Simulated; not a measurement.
# InGaAs2: tests of the settings

The task, for InGaAs2: test the length of the Broyden history, then test the mixing preconditioner.

Program: an electronic-structure code. Level of theory: DFT PBE, scalar-relativistic, plane waves, PAW. These are calculated values, not measurements.

2 further runs of the same task are left out: 1 that didn't finish, 1 set aside as unsound or not needed.

### 1 The system as given

It takes space group R3m (No. 160, trigonal). The conventional cell has a = 4.229 Å, b = 4.229 Å, c = 20.702 Å, α = 90.00°, β = 90.00°, γ = 120.00°. Around In (site symmetry 3m) lie 4 As at 2.62 to 2.68 Å. Ga (site symmetry 3m) is surrounded by 4 As at 2.48 to 2.56 Å. Around As (site symmetry 3m) lie 1 Ga at 2.48 Å and 3 In at 2.62 Å. Around As (site symmetry 3m) lie 3 Ga at 2.56 Å and 1 In at 2.68 Å.

Structure file:

```cif
data_structure
_symmetry_space_group_name_H-M 'P 1'
_symmetry_Int_Tables_number 1
_cell_length_a 7.3197
_cell_length_b 7.3197
_cell_length_c 7.3197
_cell_angle_alpha 33.580
_cell_angle_beta 33.580
_cell_angle_gamma 33.580
_cell_volume 106.87
loop_
_atom_site_label
_atom_site_type_symbol
_atom_site_fract_x
_atom_site_fract_y
_atom_site_fract_z
_atom_site_occupancy
In1 In 0.62486 0.62486 0.62486 1
Ga1 Ga 0.12479 0.12479 0.12479 1
As1 As 0.00475 0.00475 0.00475 1
As2 As 0.49560 0.49560 0.49560 1
```

Source of the structure: the Materials Project (structure only). It is taken as it stands there.

### 2 The base run, which the others are set against

The input, input.yaml:

```yaml
crystal:
  lattice:
    - [2.1144150349, 1.2207580896, 6.9005105933]
    - [-2.1144150349, 1.2207580896, 6.9005105933]
    - [0.0, -2.4415161791, 6.9005105933]
  atoms:
    - { symbol: In, position: [0.624858, 0.624858, 0.624858] }
    - { symbol: Ga, position: [0.124789, 0.124789, 0.124789] }
    - { symbol: As, position: [0.00475, 0.00475, 0.00475] }
    - { symbol: As, position: [0.495604, 0.495604, 0.495604] }
basis:
  ecutwfc: 420
kpoints:
  mp_grid: { grid: [12, 12, 12] }
hamiltonian:
  xc: pbe
scf:
  occupations: { method: gaussian, width: 0.1 }
output:
  forces: true
  stress: true
  eigenvalues: true
  populations: true
```

It was run beforehand and gave: -4773.5535 eV/atom at zero smearing, pressure -0.09 GPa, largest force 0.058 eV/Å, no gap on the mesh, in 8 SCF cycles and 82 s.

### 3 Length of the Broyden history set to 1

input.yaml, as its differences from that of step 2:

```diff
@@ -18,2 +18,6 @@
   occupations: { method: gaussian, width: 0.1 }
+  mixing: { ndim: 1, algorithm: broyden }
+  max_iter: 120
+  lower_state_search: "off"
+  initial_density: { chi_scale: 0, normalization: atom }
 output:
@@ -22,2 +26 @@
   eigenvalues: true
-  populations: true
```

On the command line:

```bash
$ dft run input.yaml --threads 1 --pin off --max-ram 2560MiB --backend cpu --events-out ev --progress --plain --runs-dir out
```

What it wrote (excerpt; [...] marks lines left out):

```text
Warning: RAYON_NUM_THREADS=1 ignored (pool sized by the plan → 1); use --threads N
[...]
Pseudopotentials: kind: paw
Pseudopotential: In, paw, valence charge 13, recommended cutoff 420 eV (normal), In.paw
Pseudopotential: Ga, paw, valence charge 13, recommended cutoff 420 eV (normal), Ga.paw
Pseudopotential: As, paw, valence charge 15, recommended cutoff 420 eV (normal), As.paw
Functional definition: PBE
[...]
Crystal: 4 atoms, lattice volume = 106.869 Å³
Basis set: ecut = 420 eV, 2093 PW (Γ), FFT grids on a1−a3, a2−a3, a3, exchange–correlation on 60×60×100 points (8 copies of the dense FFT grid, shifted against one another)
Bands: 34, of which v1, the nominal top of the filled ones, is band 28 counted from 1 (27 counted from 0)
Symmetry: 6 space group operations
Space group: R3m (ITA 160), of the structure as read, at distance tolerance 4.7e-5 Å
k-points: 189 of 1728 (time reversal used)
[...]
SCF iter   1: F=—  HF=-19094.598019 eV  |F-HF|=—  |Δ(HF+E_count)|=         —  Δρ=3.23e-2  dr2=1.60e0  ethr=3.10e-3  ⟨swp⟩=5.9  Hψ=26280  notcnv=0
[...]
SCF iter  11: F=-19094.214083 eV  HF=-19094.214083 eV  |F-HF|=1.43e-7  |Δ(HF+E_count)|=   3.97e-7  Δρ=1.09e-5  dr2=8.98e-8  ethr=1.79e-10  ⟨swp⟩=7.7  Hψ=26540  notcnv=0
[...]
SCF converged after 11 iterations
Stability not checked: this state was not tested for a lower state beside it, because the mixer in use, unlike msr1, does not test its closes by its own steps (another_mixer; see scf.mixing.algorithm and scf.lower_state_search)
Free energy (F): -19094.214083 eV
[...]
E sigma→0 (E₀):  -19094.213954 eV
Entropy (-TS):   -0.000259 eV (-0.065 meV/atom)
Fermi energy:    7.316206 eV
[...]
--- Forces (eV/Å), atoms counted from 1 ---
  atom   1  In     0.00000000    -0.00000000    -0.04696079
  atom   2  Ga     0.00000000     0.00000000     0.01839183
  atom   3  As     0.00000000     0.00000000     0.05768409
  atom   4  As     0.00000000    -0.00000000    -0.02911606
[...]
--- Stress (GPa, compression-positive) ---
       -0.163364       0.000000       0.000000
        0.000000      -0.163364       0.000000
        0.000000       0.000000       0.048765
  P = ⅓ Tr σ = -0.0927 GPa (-0.927 kbar)
--- Band table (eV; the first three rows and the last of 189) ---
[...]
```

Run time: 81 s. Hardware: 1 thread of Arm Neoverse V1, shared host; peak memory 0.69 GiB.

This run gives -4773.5535 eV/atom at zero smearing, pressure -0.09 GPa, largest force 0.058 eV/Å and no gap on the mesh.

### 4 Length of the Broyden history: 2

input.yaml, as its differences from that of step 3:

```diff
@@ -18,3 +18,3 @@
   occupations: { method: gaussian, width: 0.1 }
-  mixing: { ndim: 1, algorithm: broyden }
+  mixing: { ndim: 2, algorithm: broyden }
   max_iter: 120
```

On the command line:

```bash
$ dft run input.yaml --threads 1 --pin off --max-ram 2560MiB --backend cpu --events-out ev --progress --plain --runs-dir out
```

What it wrote (excerpt; [...] marks lines left out):

```text
Warning: RAYON_NUM_THREADS=1 ignored (pool sized by the plan → 1); use --threads N
[...]
[... 5 set-up lines as earlier in the session ...]
[...]
Crystal: 4 atoms, lattice volume = 106.869 Å³
Basis set: ecut = 420 eV, 2093 PW (Γ), FFT grids on a1−a3, a2−a3, a3, exchange–correlation on 60×60×100 points (8 copies of the dense FFT grid, shifted against one another)
Bands: 34, of which v1, the nominal top of the filled ones, is band 28 counted from 1 (27 counted from 0)
[... 2 set-up lines as earlier in the session ...]
k-points: 189 of 1728 (time reversal used)
[...]
SCF converged after 11 iterations
Stability not checked: this state was not tested for a lower state beside it, because the mixer in use, unlike msr1, does not test its closes by its own steps (another_mixer; see scf.mixing.algorithm and scf.lower_state_search)
Free energy (F): -19094.214083 eV
[...]
E sigma→0 (E₀):  -19094.213954 eV
Entropy (-TS):   -0.000259 eV (-0.065 meV/atom)
Fermi energy:    7.316223 eV
[...]
--- Forces (eV/Å), atoms counted from 1 ---
  atom   1  In     0.00000000    -0.00000000    -0.04695551
  atom   2  Ga     0.00000000     0.00000000     0.01838522
  atom   3  As     0.00000000     0.00000000     0.05768198
  atom   4  As     0.00000000    -0.00000000    -0.02911184
[...]
--- Stress (GPa, compression-positive) ---
       -0.163493       0.000000       0.000000
        0.000000      -0.163493       0.000000
        0.000000       0.000000       0.048635
  P = ⅓ Tr σ = -0.0928 GPa (-0.928 kbar)
--- Band table (eV; the first three rows and the last of 189) ---
[...]
```

Wall time 80 s (1 thread of Arm Neoverse V1, shared host); peak memory 0.7 GiB.

Result: -4773.5535 eV/atom at zero smearing, pressure -0.09 GPa, largest force 0.058 eV/Å and no gap on the mesh.

### 5 Length of the Broyden history set to 3

input.yaml, as its differences from that of step 4:

```diff
@@ -18,3 +18,3 @@
   occupations: { method: gaussian, width: 0.1 }
-  mixing: { ndim: 2, algorithm: broyden }
+  mixing: { ndim: 3, algorithm: broyden }
   max_iter: 120
```

On the command line:

```bash
$ dft run input.yaml --threads 1 --pin off --max-ram 2560MiB --backend cpu --events-out ev --progress --plain --runs-dir out
```

What it wrote (excerpt; [...] marks lines left out):

```text
Warning: RAYON_NUM_THREADS=1 ignored (pool sized by the plan → 1); use --threads N
[...]
[... 5 set-up lines as earlier in the session ...]
[...]
Crystal: 4 atoms, lattice volume = 106.869 Å³
Basis set: ecut = 420 eV, 2093 PW (Γ), FFT grids on a1−a3, a2−a3, a3, exchange–correlation on 60×60×100 points (8 copies of the dense FFT grid, shifted against one another)
Bands: 34, of which v1, the nominal top of the filled ones, is band 28 counted from 1 (27 counted from 0)
[... 2 set-up lines as earlier in the session ...]
k-points: 189 of 1728 (time reversal used)
[...]
SCF converged after 10 iterations
Stability not checked: this state was not tested for a lower state beside it, because the mixer in use, unlike msr1, does not test its closes by its own steps (another_mixer; see scf.mixing.algorithm and scf.lower_state_search)
Free energy (F): -19094.214083 eV
[...]
E sigma→0 (E₀):  -19094.213954 eV
Entropy (-TS):   -0.000259 eV (-0.065 meV/atom)
Fermi energy:    7.316191 eV
[...]
--- Forces (eV/Å), atoms counted from 1 ---
  atom   1  In     0.00000000    -0.00000000    -0.04694349
  atom   2  Ga     0.00000000     0.00000000     0.01837052
  atom   3  As     0.00000000     0.00000000     0.05769148
  atom   4  As    -0.00000000    -0.00000000    -0.02911585
[...]
--- Stress (GPa, compression-positive) ---
       -0.163413       0.000000       0.000000
        0.000000      -0.163413       0.000000
        0.000000       0.000000       0.048714
  P = ⅓ Tr σ = -0.0927 GPa (-0.927 kbar)
--- Band table (eV; the first three rows and the last of 189) ---
[...]
```

Run time: 76 s. Hardware: 1 thread of Arm Neoverse V1, shared host; peak memory 0.69 GiB.

This run gives -4773.5535 eV/atom at zero smearing, pressure -0.09 GPa, largest force 0.058 eV/Å and no gap on the mesh.

### 6 Length of the Broyden history set to 8

input.yaml, as its differences from that of step 5:

```diff
@@ -18,3 +18,3 @@
   occupations: { method: gaussian, width: 0.1 }
-  mixing: { ndim: 3, algorithm: broyden }
+  mixing: { ndim: 8, algorithm: broyden }
   max_iter: 120
```

On the command line:

```bash
$ dft run input.yaml --threads 1 --pin off --max-ram 2560MiB --backend cpu --events-out ev --progress --plain --runs-dir out
```

What it wrote (excerpt; [...] marks lines left out):

```text
Warning: RAYON_NUM_THREADS=1 ignored (pool sized by the plan → 1); use --threads N
[...]
[... 5 set-up lines as earlier in the session ...]
[...]
Crystal: 4 atoms, lattice volume = 106.869 Å³
Basis set: ecut = 420 eV, 2093 PW (Γ), FFT grids on a1−a3, a2−a3, a3, exchange–correlation on 60×60×100 points (8 copies of the dense FFT grid, shifted against one another)
Bands: 34, of which v1, the nominal top of the filled ones, is band 28 counted from 1 (27 counted from 0)
[... 2 set-up lines as earlier in the session ...]
k-points: 189 of 1728 (time reversal used)
[...]
SCF converged after 10 iterations
Stability not checked: this state was not tested for a lower state beside it, because the mixer in use, unlike msr1, does not test its closes by its own steps (another_mixer; see scf.mixing.algorithm and scf.lower_state_search)
Free energy (F): -19094.214083 eV
[...]
E sigma→0 (E₀):  -19094.213954 eV
Entropy (-TS):   -0.000259 eV (-0.065 meV/atom)
Fermi energy:    7.316204 eV
[...]
--- Forces (eV/Å), atoms counted from 1 ---
  atom   1  In     0.00000000    -0.00000000    -0.04696045
  atom   2  Ga     0.00000000     0.00000000     0.01839072
  atom   3  As     0.00000000     0.00000000     0.05766588
  atom   4  As     0.00000000    -0.00000000    -0.02910256
[...]
--- Stress (GPa, compression-positive) ---
       -0.163483       0.000000       0.000000
        0.000000      -0.163483       0.000000
        0.000000       0.000000       0.048659
  P = ⅓ Tr σ = -0.0928 GPa (-0.928 kbar)
--- Band table (eV; the first three rows and the last of 189) ---
[...]
```

It took 75 s on 1 thread of Arm Neoverse V1, shared host; peak memory 0.7 GiB.

Result: -4773.5535 eV/atom at zero smearing, pressure -0.09 GPa, largest force 0.058 eV/Å and no gap on the mesh.

(Part 1 of 2 ends here.)
